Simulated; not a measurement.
# SnO: stress in a strained cell

SnO is deformed so: zz strain of +1 %. What stress and forces result, by LAPW, PAW and all-electron datasets made for the crystal?

Program: an electronic-structure code. Level of theory: DFT LDA, scalar-relativistic. These are calculated values, not measurements.

### 1 The structure to begin with

The structure is tetragonal, space group P4/nmm (No. 129). Conventional cell: a = 3.802 Å, b = 3.802 Å, c = 4.836 Å, α = 90.00°, β = 90.00°, γ = 90.00°. Around Sn (site symmetry 4mm) lie 4 O at 2.22 Å. Around O (site symmetry -4m2) lie 4 Sn at 2.22 Å.

Coordinates:

```cif
data_structure
_symmetry_space_group_name_H-M 'P4/nmm:1'
_symmetry_Int_Tables_number 129
_cell_length_a 3.8020
_cell_length_b 3.8020
_cell_length_c 4.8360
_cell_angle_alpha 90.000
_cell_angle_beta 90.000
_cell_angle_gamma 90.000
_cell_volume 69.91
loop_
_atom_site_label
_atom_site_type_symbol
_atom_site_symmetry_multiplicity
_atom_site_Wyckoff_symbol
_atom_site_fract_x
_atom_site_fract_y
_atom_site_fract_z
_atom_site_occupancy
Sn1 Sn 2 c 0.00000 0.50000 0.23850 1
O1 O 2 a 0.00000 0.00000 0.00000 1
```

The file gives the conventional cell by its symmetry; the runs use the cell typed in the input.

Atoms are numbered in the order of the input: Sn1, Sn2, O3, O4.

### 2 After the deformation

Space group P4/nmm before, P4/nmm after.

### 3 All-electron LAPW

input.yaml

```yaml
crystal:
  lattice:
    - [3.802, 0.0, 0.0]
    - [0.0, 3.802, 0.0]
    - [0.0, 0.0, 4.88436]
  atoms:
    - { symbol: Sn, position: [0.0, 0.5, 0.2385] }
    - { symbol: Sn, position: [0.5, 0.0, 0.7615] }
    - { symbol: O, position: [0.0, 0.0, 0.0] }
    - { symbol: O, position: [0.5, 0.5, 0.0] }
kpoints:
  mp_grid: { grid: [6, 6, 5] }
  band_path:
    path:
      - [0.0, 0.0, 0.0]
      - [0.0, 0.5, 0.0]
      - [0.5, 0.5, 0.0]
      - [0.0, 0.0, 0.0]
      - [0.0, 0.0, 0.5]
      - [0.0, 0.5, 0.5]
      - [0.5, 0.5, 0.5]
      - [0.0, 0.0, 0.5]
      - [0.0, 0.5, 0.0]
    npoints: 5
scf:
  occupations: { method: fermi_dirac, width: 0.02 }
hamiltonian:
  xc: lda
  pseudopotentials: { kind: all_electron, lapw: { basis_error: 0.0005 } }
output:
  forces: true
  stress: true
  eigenvalues: true
```

On the command line:

```sh
dft run input.yaml --threads 1 --pin off --max-ram 4096MiB --backend cpu --events-out ev --progress --plain --runs-dir out
```

What it wrote (excerpt; [...] marks lines left out):

```text
LAPW: plane waves up to 9.857 Å⁻¹, error target 5.0e-4 eV per atom; small_component_spin mean_spin; O in spheres of 0.991 Å, 8 of its electrons in bands, Dirac shells []; Sn in spheres of 1.239 Å, 32 of its electrons in bands, Dirac shells []
[...]
Pseudopotentials: kind: all_electron
Pseudopotential: Sn, LAPW, valence charge 32, Koelling and Harmon's equation, gaussian nucleus
Pseudopotential: O, LAPW, valence charge 8, Koelling and Harmon's equation, gaussian nucleus
Functional definition: SPW92
[...]
Crystal: 4 atoms, lattice volume = 70.604 Å³
Basis set: ecut = 370.16240830169295 eV, 1155 PW (Γ), exchange–correlation at level 2
Bands: 48, of which v1, the nominal top of the filled ones, is band 40 counted from 1 (39 counted from 0)
Symmetry: 16 space group operations
Space group: P4/nmm (ITA 129), of the structure as read, at distance tolerance 4.1e-5 Å
k-points: 30 of 180
[...]
SCF iter   1: F=—  HF=-339966.203206 eV  |F-HF|=—  |Δ(HF+E_count)|=         —  Δρ=8.57e-2  dr2=7.35e0  ethr=9.19e-3  ⟨swp⟩=2.0  Hψ=8444  notcnv=0
[...]
the basis was enlarged: its passes take 592.5 KiB over the memory plan, 1 of 1 planned eigensolver slots
[...]
SCF iter  10: F=-339962.559537 eV  HF=-339962.559537 eV  |F-HF|=1.72e-8  |Δ(HF+E_count)|=   4.87e-8  Δρ=3.52e-6  dr2=1.50e-8  ethr=6.26e-10  ⟨swp⟩=2.1  Hψ=4086  notcnv=0
[...]
NSCF: frozen V_eff on 41 k-points
SCF converged after 10 iterations
Free energy (F): -339962.559537 eV
[...]
E sigma→0 (E₀):  -339962.559433 eV
Entropy (-TS):   -0.000209 eV (-0.052 meV/atom)
Fermi energy:    11.767991 eV
[...]
--- Forces (eV/Å), atoms counted from 1 ---
  atom   1  Sn     0.00000000     0.00000000    -0.44327743
  atom   2  Sn    -0.00000000     0.00000000     0.44327743
  atom   3  O      0.00000000     0.00000000    -0.00000000
  atom   4  O     -0.00000000     0.00000000     0.00000000
[...]
--- Stress (GPa, compression-positive) ---
       -3.470409       0.000000      -0.000000
        0.000000      -3.470409      -0.000000
       -0.000000      -0.000000      -3.864907
  P = ⅓ Tr σ = -3.6019 GPa (-36.019 kbar)
--- Band table (eV; the first three rows and the last of 30) ---
[...]
```

Wall time 50 s (1 thread of Arm Neoverse V2, shared host); peak memory 0.51 GiB.

Result: pressure -3.60 GPa; gap 0.09 eV, indirect from Γ to M; largest force 0.443 eV/Å.

### 4 PAW with frozen cores

input.yaml

```yaml
crystal:
  lattice:
    - [3.802, 0.0, 0.0]
    - [0.0, 3.802, 0.0]
    - [0.0, 0.0, 4.88436]
  atoms:
    - { symbol: Sn, position: [0.0, 0.5, 0.2385] }
    - { symbol: Sn, position: [0.5, 0.0, 0.7615] }
    - { symbol: O, position: [0.0, 0.0, 0.0] }
    - { symbol: O, position: [0.5, 0.5, 0.0] }
kpoints:
  mp_grid: { grid: [6, 6, 5] }
scf:
  occupations: { method: fermi_dirac, width: 0.02 }
hamiltonian:
  xc: lda
  pseudopotentials: { kind: paw }
output:
  forces: true
  stress: true
  eigenvalues: true
  efg: { contact_densities: true }
```

On the command line:

```sh
dft run input.yaml --threads 1 --pin off --max-ram 4096MiB --backend cpu --events-out ev --progress --plain --runs-dir out
```

What it wrote:

```text
Sn: output.efg is read without spin–orbit coupling, which moves field gradients at and beside such atoms by some per cent and up to a factor of two; PAW files take it under magnetization.noncollinear and magnetization.spin_orbit
Engine: dft
Pseudopotentials: kind: paw
Pseudopotential: Sn, paw, valence charge 14, recommended cutoff 420 eV (normal)
Pseudopotential: O, paw, valence charge 6, recommended cutoff 420 eV (normal)
Functional definition: SPW92
  exchange = slater_x
  correlation = pw_c
Crystal: 4 atoms, lattice volume = 70.604 Å³
Basis set: ecut = 420 eV, 1393 PW (Γ)
Bands: 24, of which v1, the nominal top of the filled ones, is band 20 counted from 1 (19 counted from 0)
Symmetry: 16 space group operations
Space group: P4/nmm (ITA 129), of the structure as read, at distance tolerance 4.1e-5 Å
k-points: 30 of 180
Non-local potential: Sn, projectors of the file, l = 0: 2, l = 1: 2, l = 2: 2, l = 3: 2
Non-local potential: O, projectors of the file, l = 0: 2, l = 1: 2, l = 2: 1
PAW form: soft (Blöchl's): semilocal exchange-correlation on the pseudo side does not see the compensation charge
PAW frozen core: Sn, regenerated for the run's functional, and the local potential with it (the file was generated under x = pbe(κ = 0.804, μ = 0.2195149727645171), c = pbe(β = 0.06672455060314922))
PAW frozen core: O, regenerated for the run's functional, and the local potential with it (the file was generated under x = pbe(κ = 0.804, μ = 0.2195149727645171), c = pbe(β = 0.06672455060314922))
PAW one-centre angular grid: Sn, 590 points (default); XC on 64 Gauss nodes
PAW one-centre angular grid: O, 110 points (default); XC on 64 Gauss nodes
Initial density: superposition of atomic densities (neutral atoms: chi_scale 0, normalization atom), corrected by the library's trained network
Initial wavefunctions: pseudopotential atomic-orbital guess
Functional: x = slater, c = lda
SCF iter   1: F=—  HF=-12869.814910 eV  |F-HF|=—  |Δ(HF+E_count)|=         —  Δρ=1.47e-2  dr2=1.26e-1  ethr=1.77e-3  ⟨swp⟩=6.1  Hψ=3274  notcnv=0
preconditioner: auto → Resta (q_TF=auto, 2.482 Å⁻¹)  ε∞=3.5  [insulator: Δε(μ)=0.076 eV  Ē_g=17.842 eV  σ=0.020 eV  W_gap=0.50  n_scr=18 (ndim 8)  ℏωp=27.9 eV  f_vac=0.020  D(μ)=0.43/eV (n_scr^D=0)  ε∞_Penn≈3.5]
SCF iter   2: F=—  HF=-12869.786808 eV  |F-HF|=—  |Δ(HF+E_count)|=   2.81e-2  Δρ=5.74e-3  dr2=1.87e-2  ethr=3.14e-4  ⟨swp⟩=2.1  Hψ=1329  notcnv=0
SCF iter   3: F=—  HF=-12869.782554 eV  |F-HF|=—  |Δ(HF+E_count)|=   4.25e-3  Δρ=1.99e-3  dr2=2.14e-3  ethr=4.68e-5  ⟨swp⟩=2.0  Hψ=1060  notcnv=0
SCF iter   4: F=—  HF=-12869.781849 eV  |F-HF|=—  |Δ(HF+E_count)|=   7.05e-4  Δρ=4.09e-4  dr2=1.15e-4  ethr=5.34e-6  ⟨swp⟩=3.0  Hψ=1414  notcnv=0
SCF iter   5: F=—  HF=-12869.781826 eV  |F-HF|=—  |Δ(HF+E_count)|=   2.31e-5  Δρ=7.46e-5  dr2=5.20e-6  ethr=2.89e-7  ⟨swp⟩=2.6  Hψ=1095  notcnv=0
SCF iter   6: F=—  HF=-12869.781828 eV  |F-HF|=—  |Δ(HF+E_count)|=   1.54e-6  Δρ=1.36e-5  dr2=2.03e-7  ethr=1.30e-8  ⟨swp⟩=1.2  Hψ=797  notcnv=0
SCF iter   7: F=-12869.781828 eV  HF=-12869.781828 eV  |F-HF|=9.88e-10  |Δ(HF+E_count)|=   3.63e-8  Δρ=2.08e-6  dr2=5.01e-9  ethr=2.50e-10  ⟨swp⟩=6.2  Hψ=2910  notcnv=0
SCF 1 converged in 7 iterations: F = -12869.781828 eV  dr2 = 5.01e-9
SCF converged after 7 iterations
Free energy (F): -12869.781828 eV
Harris-Foulkes:  -12869.781828 eV  (|F-HF|=9.88e-10)
Internal energy: -12869.781615 eV  (E = F + TS)
E sigma→0 (E₀):  -12869.781722 eV
Entropy (-TS):   -0.000212 eV (-0.053 meV/atom)
Fermi energy:    9.480556 eV
--- Per-component energies (eV) ---
  E_band       = -199.567396
  E_kinetic    = 723.327383
  E_local      = -2696.213500  (includes V_loc(G=0)·N_el)
  E_nonlocal   = 44.549972
  E_hartree    = 1447.737121
  E_xc         = -902.832163
  E_vxc        = -383.411191  (∫ρ·V_xc dr)
  E_paw        = -8283.798568  (= ΣΔE_a)
  E_vpaw       = -783.301556  (= ΣTr[D̂ρ^β])
  E_aug_tail   = 0.004908  (compensation charges beyond the density's cutoff)
  E_ewald      = -3203.600407
  E_core_change = 1.043639  (= ΣΔE_core)
  E_smearing   = -0.000212  (= −TS)
  E_closure    = -0.000000  (closes the sum)
  Σ components = -12869.781828   (vs F -12869.781828, Δ=0.00e0)
--- Forces (eV/Å), atoms counted from 1 ---
  atom   1  Sn     0.00000000     0.00000000    -0.44278415
  atom   2  Sn    -0.00000000     0.00000000     0.44278415
  atom   3  O      0.00000000     0.00000000    -0.00000000
  atom   4  O     -0.00000000     0.00000000    -0.00000000
  max |Σ_I F_I| component: 1.67e-16 eV/Å
--- Stress (GPa, compression-positive) ---
       -3.456054       0.000000      -0.000000
        0.000000      -3.456054      -0.000000
       -0.000000      -0.000000      -3.866906
  P = ⅓ Tr σ = -3.5930 GPa (-35.930 kbar)
--- PAW observables at the nuclei: V_zz in 10²¹ V/m², potentials from the cell's mean, atoms counted from 1 ---
  atom   1  Sn V_zz =   -17.192315   η = 0.0000   by run symmetry: allowed
            electrostatic potential = -8172.620456 V   contact ρ = 1231499.747365 e/Å³
  atom   2  Sn V_zz =   -17.192315   η = 0.0000   by run symmetry: allowed
            electrostatic potential = -8172.620456 V   contact ρ = 1231499.747365 e/Å³
  atom   3  O  V_zz =    +0.462086   η = 0.0000   by run symmetry: allowed
            electrostatic potential = -625.067493 V   contact ρ = 2127.009482 e/Å³
  atom   4  O  V_zz =    +0.462086   η = 0.0000   by run symmetry: allowed
            electrostatic potential = -625.067493 V   contact ρ = 2127.009482 e/Å³
--- Band table (eV; the first three rows and the last of 30) ---
  k-point 0: bands = ["-12.3537", "-11.9498", "-11.9440", "-11.9440", "-11.8985", "-11.8863", "-11.8444", "-11.8303", "-11.8169", "-11.8169", "-10.4303", "-7.6872", "1.7117", "2.7567", "3.2692", "3.2692", "6.0527", "6.4057", "6.4057", "9.4430", "11.5490", "13.6844", "14.1198", "14.1198"]
  k-point 1: bands = ["-12.3481", "-11.9555", "-11.9353", "-11.9353", "-11.8942", "-11.8809", "-11.8487", "-11.8352", "-11.8267", "-11.8267", "-10.4175", "-7.6874", "0.9264", "3.3071", "3.3071", "3.9412", "6.0314", "6.3998", "6.3998", "9.0516", "11.1741", "13.1926", "13.1926", "13.7677"]
  k-point 2: bands = ["-12.3387", "-11.9650", "-11.9162", "-11.9162", "-11.8845", "-11.8675", "-11.8584", "-11.8480", "-11.8475", "-11.8475", "-10.3966", "-7.6878", "0.3097", "3.3704", "3.3704", "5.6739", "5.9962", "6.3885", "6.3885", "7.7556", "11.0768", "12.4763", "12.4763", "13.2734"]
  k-point 29: bands = ["-12.2742", "-12.2742", "-11.9116", "-11.9116", "-11.8814", "-11.8814", "-11.8463", "-11.8463", "-11.8100", "-11.8100", "-8.6098", "-8.6098", "0.4639", "0.4639", "3.9385", "3.9385", "6.8124", "6.8124", "7.0707", "7.0707", "11.3852", "11.3852", "13.8292", "13.8292"]
```

Run time: 3.5 s. Hardware: 1 thread of Arm Neoverse V2, shared host; peak memory 0.37 GiB.

This run gives: pressure -3.59 GPa; gap on the k mesh 0.09 eV; largest force 0.443 eV/Å; Vzz Sn1 -17.19 (η = 0.00), O3 0.46 (η = 0.00) (10²¹ V/m²).

### 5 Datasets made for this crystal

input.yaml: that of step 4 with these lines changed.

```diff
@@ -16,3 +16,3 @@
   xc: lda
-  pseudopotentials: { kind: paw }
+  pseudopotentials: { kind: all_electron, datasets: crystal }
 output:
```

On the command line:

```sh
dft run input.yaml --threads 1 --pin off --max-ram 4096MiB --backend cpu --events-out ev --progress --plain --runs-dir out
```

What it wrote:

```text
hamiltonian.pseudopotentials.datasets: crystal makes datasets for this crystal and solves the spheres of its atoms anew in each pass: cutoff 360.0 eV, the density's 1440.0 eV; for an error of 0.50 meV an atom under PBE, 2.0 meV for the cell; an energy difference from a run of another recipe may be off by several times the error for the cell, under r2SCAN by more, where some 0.1 meV an atom stays at smaller errors; O in spheres of 1.005 Å, 6 of its electrons in bands; Sn in spheres of 1.217 Å, 14 of its electrons in bands, 8 on its site; only band paths and densities of states list, in semicore columns, the levels of the semicore shells that are solved separately: 4s of Sn, 4p of Sn
Sn: output.efg is read without spin–orbit coupling, which moves field gradients at and beside such atoms by some per cent and up to a factor of two; PAW files take it under magnetization.noncollinear and magnetization.spin_orbit
Engine: dft
Pseudopotentials: kind: all_electron
Pseudopotential: Sn, paw, valence charge 22, recommended cutoff 360 eV (normal), Koelling and Harmon's equation, gaussian nucleus
Pseudopotential: O, paw, valence charge 6, recommended cutoff 360 eV (normal), Koelling and Harmon's equation, gaussian nucleus
Functional definition: SPW92
  exchange = slater_x
  correlation = pw_c
Crystal: 4 atoms, lattice volume = 70.604 Å³
Basis set: ecut = 360 eV, 1067 PW (Γ)
Bands: 24, of which v1, the nominal top of the filled ones, is band 20 counted from 1 (19 counted from 0)
Symmetry: 16 space group operations
Space group: P4/nmm (ITA 129), of the structure as read, at distance tolerance 4.1e-5 Å
k-points: 30 of 180
Non-local potential: Sn, projectors of the file, l = 0: 1, l = 1: 1, l = 2: 2
Non-local potential: O, projectors of the file, l = 0: 1, l = 1: 2
PAW form: soft (Blöchl's): semilocal exchange-correlation on the pseudo side does not see the compensation charge
PAW one-centre angular grid: Sn, 590 points (default); XC on its mesh's 1823 points in the sphere
PAW one-centre angular grid: O, 110 points (default); XC on its mesh's 1947 points in the sphere
Initial density: superposition of atomic densities (neutral atoms: chi_scale 0, normalization atom)
Initial wavefunctions: pseudopotential atomic-orbital guess
Functional: x = slater, c = lda
iter 1 solved again at ethr=3.24e-2 eV; its pass at ethr=1.00e-1 eV (dr2=1.29e1 eV) is discarded
SCF iter   1: F=—  HF=-339965.873944 eV  |F-HF|=—  |Δ(HF+E_count)|=         —  Δρ=1.28e-1  dr2=1.31e1  ethr=3.24e-2  ⟨swp⟩=2.0  Hψ=3335  notcnv=0
preconditioner: auto → Resta (q_TF=auto, 2.482 Å⁻¹)  ε∞=3.4  [insulator: Δε(μ)=1.168 eV  Ē_g=18.161 eV  σ=0.020 eV  W_gap=1.00  n_scr=18 (ndim 8)  ℏωp=27.9 eV  f_vac=0.000  D(μ)=0.00/eV (n_scr^D=0)  ε∞_Penn≈3.4]
iter 2 solved again at ethr=2.34e-3 eV; its pass at ethr=3.24e-2 eV (dr2=9.36e-1 eV) is discarded
SCF iter   2: F=—  HF=-339962.918204 eV  |F-HF|=—  |Δ(HF+E_count)|=    2.96e0  Δρ=5.39e-2  dr2=9.56e-1  ethr=2.34e-3  ⟨swp⟩=2.5  Hψ=3303  notcnv=0  defer=2
SCF iter   3: F=—  HF=-339962.627705 eV  |F-HF|=—  |Δ(HF+E_count)|=   2.90e-1  Δρ=1.86e-2  dr2=2.10e-1  ethr=2.34e-3  ⟨swp⟩=3.2  Hψ=1796  notcnv=0  defer=1
SCF iter   4: F=—  HF=-339962.559028 eV  |F-HF|=—  |Δ(HF+E_count)|=   6.87e-2  Δρ=5.17e-3  dr2=1.24e-2  ethr=5.26e-4  ⟨swp⟩=3.2  Hψ=1813  notcnv=0  defer=2
SCF iter   5: F=—  HF=-339962.560144 eV  |F-HF|=—  |Δ(HF+E_count)|=   1.12e-3  Δρ=1.34e-3  dr2=7.88e-4  ethr=3.10e-5  ⟨swp⟩=3.2  Hψ=1540  notcnv=0  defer=3
SCF iter   6: F=—  HF=-339962.560136 eV  |F-HF|=—  |Δ(HF+E_count)|=   8.22e-6  Δρ=3.78e-4  dr2=1.38e-4  ethr=1.97e-6  ⟨swp⟩=3.1  Hψ=1784  notcnv=0  defer=3
SCF iter   7: F=—  HF=-339962.560139 eV  |F-HF|=—  |Δ(HF+E_count)|=   3.20e-6  Δρ=1.61e-4  dr2=2.16e-5  ethr=3.46e-7  ⟨swp⟩=2.3  Hψ=1340  notcnv=0  defer=2
SCF iter   8: F=—  HF=-339962.560135 eV  |F-HF|=—  |Δ(HF+E_count)|=   4.44e-6  Δρ=2.69e-5  dr2=5.96e-7  ethr=5.41e-8  ⟨swp⟩=3.1  Hψ=1515  notcnv=0  defer=1
SCF iter   9: F=—  HF=-339962.560135 eV  |F-HF|=—  |Δ(HF+E_count)|=   1.38e-7  Δρ=1.75e-5  dr2=2.45e-7  ethr=1.49e-9  ⟨swp⟩=3.0  Hψ=1921  notcnv=0  defer=1
SCF iter  10: F=-339962.560135 eV  HF=-339962.560135 eV  |F-HF|=7.16e-9  |Δ(HF+E_count)|=   3.91e-8  Δρ=3.30e-6  dr2=1.00e-8  ethr=6.12e-10  ⟨swp⟩=3.0  Hψ=1399  notcnv=0  defer=1
SCF 1 converged in 10 iterations: F = -339962.560134 eV  dr2 = 1.00e-8
  Residual-converged pass: ⟨swp⟩=3.4  Hψ=1864  notcnv=0  max |occ|·‖R‖ = 6.7e-6 eV (tolerance 6.7e-6 eV)  dr2=9.20e-9  dr2_onsite=2.61e-9  max |Δocc| = 6.5e-11
SCF converged after 10 iterations
Free energy (F): -339962.560134 eV
Harris-Foulkes:  -339962.560134 eV  (|F-HF|=7.16e-9)
Internal energy: -339962.559926 eV  (E = F + TS)
E sigma→0 (E₀):  -339962.560030 eV
Entropy (-TS):   -0.000209 eV (-0.052 meV/atom)
Past the cutoff: the bands carry plane waves up to 1.75 times it, of which those up to 1.5 times it add -0.000168 eV an atom, each by itself; the spheres take 0.000349 eV an atom off the energy for waves past 1.75 times it
By the cutoff:   a pressure is off by up to 0.008 GPa (1.2 times the spheres' own share and the shells' term, over an atom's volume, and 0.004 GPa: a bound that held against runs at twice the plane waves)
Past the cutoffs: a stress includes 0.0028 GPa for waves and charges beyond them, in addition to the slope of what the spheres take
In the spheres:  the bands' charges fall short by 2.9e-6 e at most (sound up to 1e-3), those of shells solved beside the bands by 9.4e-8 e (sound up to 5e-4)
Fermi energy:    11.767992 eV
--- Per-component energies (eV) ---
  The terms above E_closure are by the made datasets' own strengths, without shells solved beside the bands.
--- Forces (eV/Å), atoms counted from 1 ---
  atom   1  Sn     0.00000000     0.00000000    -0.44319803
  atom   2  Sn    -0.00000000     0.00000000     0.44319803
  atom   3  O      0.00000000     0.00000000    -0.00000000
  atom   4  O      0.00000000     0.00000000     0.00000000
  max |Σ_I F_I| component: 5.55e-17 eV/Å
--- Stress (GPa, compression-positive) ---
       -3.471910       0.000000      -0.000000
        0.000000      -3.471910      -0.000000
       -0.000000      -0.000000      -3.865828
  P = ⅓ Tr σ = -3.6032 GPa (-36.032 kbar)
  It holds what live shells' own plane waves past their cutoff add
--- PAW observables at the nuclei: V_zz in 10²¹ V/m², potentials from the cell's mean, atoms counted from 1 ---
  atom   1  Sn V_zz =   -17.104865   η = 0.0000   by run symmetry: allowed
            electrostatic potential = -8168.537971 V   contact ρ = 1231382.315879 e/Å³
  atom   2  Sn V_zz =   -17.104865   η = 0.0000   by run symmetry: allowed
            electrostatic potential = -8168.537971 V   contact ρ = 1231382.315879 e/Å³
  atom   3  O  V_zz =    +0.469552   η = 0.0000   by run symmetry: allowed
            electrostatic potential = -623.036558 V   contact ρ = 2127.522273 e/Å³
  atom   4  O  V_zz =    +0.469552   η = 0.0000   by run symmetry: allowed
            electrostatic potential = -623.036558 V   contact ρ = 2127.522273 e/Å³
--- Band table (eV; the first three rows and the last of 30) ---
  k-point 0: bands = ["-10.0556", "-9.6499", "-9.6489", "-9.6489", "-9.5969", "-9.5913", "-9.5425", "-9.5354", "-9.5214", "-9.5214", "-8.1427", "-5.3969", "3.9993", "5.0442", "5.5561", "5.5561", "8.3411", "8.6920", "8.6920", "11.7299", "13.8378", "15.9675", "16.4086"]
  k-point 1: bands = ["-10.0500", "-9.6556", "-9.6401", "-9.6401", "-9.5926", "-9.5860", "-9.5469", "-9.5403", "-9.5313", "-9.5313", "-8.1299", "-5.3971", "3.2137", "5.5938", "5.5938", "6.2292", "8.3188", "8.6863", "8.6863", "11.3390", "13.4609", "15.4790", "15.4790"]
  k-point 2: bands = ["-10.0406", "-9.6652", "-9.6209", "-9.6209", "-9.5829", "-9.5725", "-9.5566", "-9.5531", "-9.5521", "-9.5521", "-8.1090", "-5.3975", "2.5970", "5.6567", "5.6567", "7.9630", "8.2834", "8.6758", "8.6758", "10.0434", "13.3618", "14.7621", "14.7621"]
  k-point 29: bands = ["-9.9802", "-9.9802", "-9.6102", "-9.6102", "-9.5813", "-9.5813", "-9.5510", "-9.5510", "-9.5146", "-9.5146", "-6.3205", "-6.3205", "2.7512", "2.7512", "6.2252", "6.2252", "9.0987", "9.0987", "9.3581", "9.3581", "13.6734", "13.6734", "16.1173"]
```

Wall time 10 s (1 thread of Arm Neoverse V2, shared host); peak memory 0.61 GiB.

Result: pressure -3.60 GPa; gap on the k mesh 0.09 eV; largest force 0.443 eV/Å; Vzz Sn1 -17.10 (η = 0.00), O3 0.47 (η = 0.00) (10²¹ V/m²).

### 6 Side by side

Stress (GPa, compression positive):

| method | xx | yy | zz | yz | xz | xy |
| --- | --- | --- | --- | --- | --- | --- |
| LAPW | -3.47 | -3.47 | -3.86 | 0.00 | 0.00 | 0.00 |
| PAW | -3.46 | -3.46 | -3.87 | 0.00 | 0.00 | 0.00 |
| crystal datasets | -3.47 | -3.47 | -3.87 | 0.00 | 0.00 | 0.00 |

Forces (eV/Å):

| atom | LAPW x | LAPW y | LAPW z | PAW x | PAW y | PAW z | crystal datasets x | crystal datasets y | crystal datasets z |
| --- | --- | --- | --- | --- | --- | --- | --- | --- | --- |
| Sn1 | 0.000 | 0.000 | -0.443 | 0.000 | 0.000 | -0.443 | 0.000 | 0.000 | -0.443 |
| Sn2 | 0.000 | 0.000 | 0.443 | 0.000 | 0.000 | 0.443 | 0.000 | 0.000 | 0.443 |
| O3 | 0.000 | 0.000 | 0.000 | 0.000 | 0.000 | 0.000 | 0.000 | 0.000 | 0.000 |
| O4 | 0.000 | 0.000 | 0.000 | 0.000 | 0.000 | 0.000 | 0.000 | 0.000 | 0.000 |

```
          method  pressure (GPa)  gap on the k mesh (eV)  largest force (eV/Å)  Vzz Sn1 (10²¹ V/m²)  Vzz O3 (10²¹ V/m²)  SCF cycles, all passes
            LAPW           -3.60                    0.09                 0.443                    –                   –                      10
             PAW           -3.59                    0.09                 0.443               -17.19                0.46                       7
crystal datasets           -3.60                    0.09                 0.443               -17.10                0.47                      10
```

### 7 Summary of results

| quantity | value |
| --- | --- |
| pressure | LAPW -3.60, PAW -3.59, crystal datasets -3.60 GPa |
| largest shear or deviatoric stress (LAPW) | 0.26 GPa |

What this shows: The largest part of the stress beyond the pressure is 0.26 GPa in size, in the zz component; the atoms are carried along and not relaxed. No run of the undeformed cell stands beside it, so the pressure holds what the given cell had before the change. PAW: stress within 0.01 GPa of LAPW, forces within 1 meV/Å. Crystal datasets: stress within 0.01 GPa of LAPW, forces within 1 meV/Å.
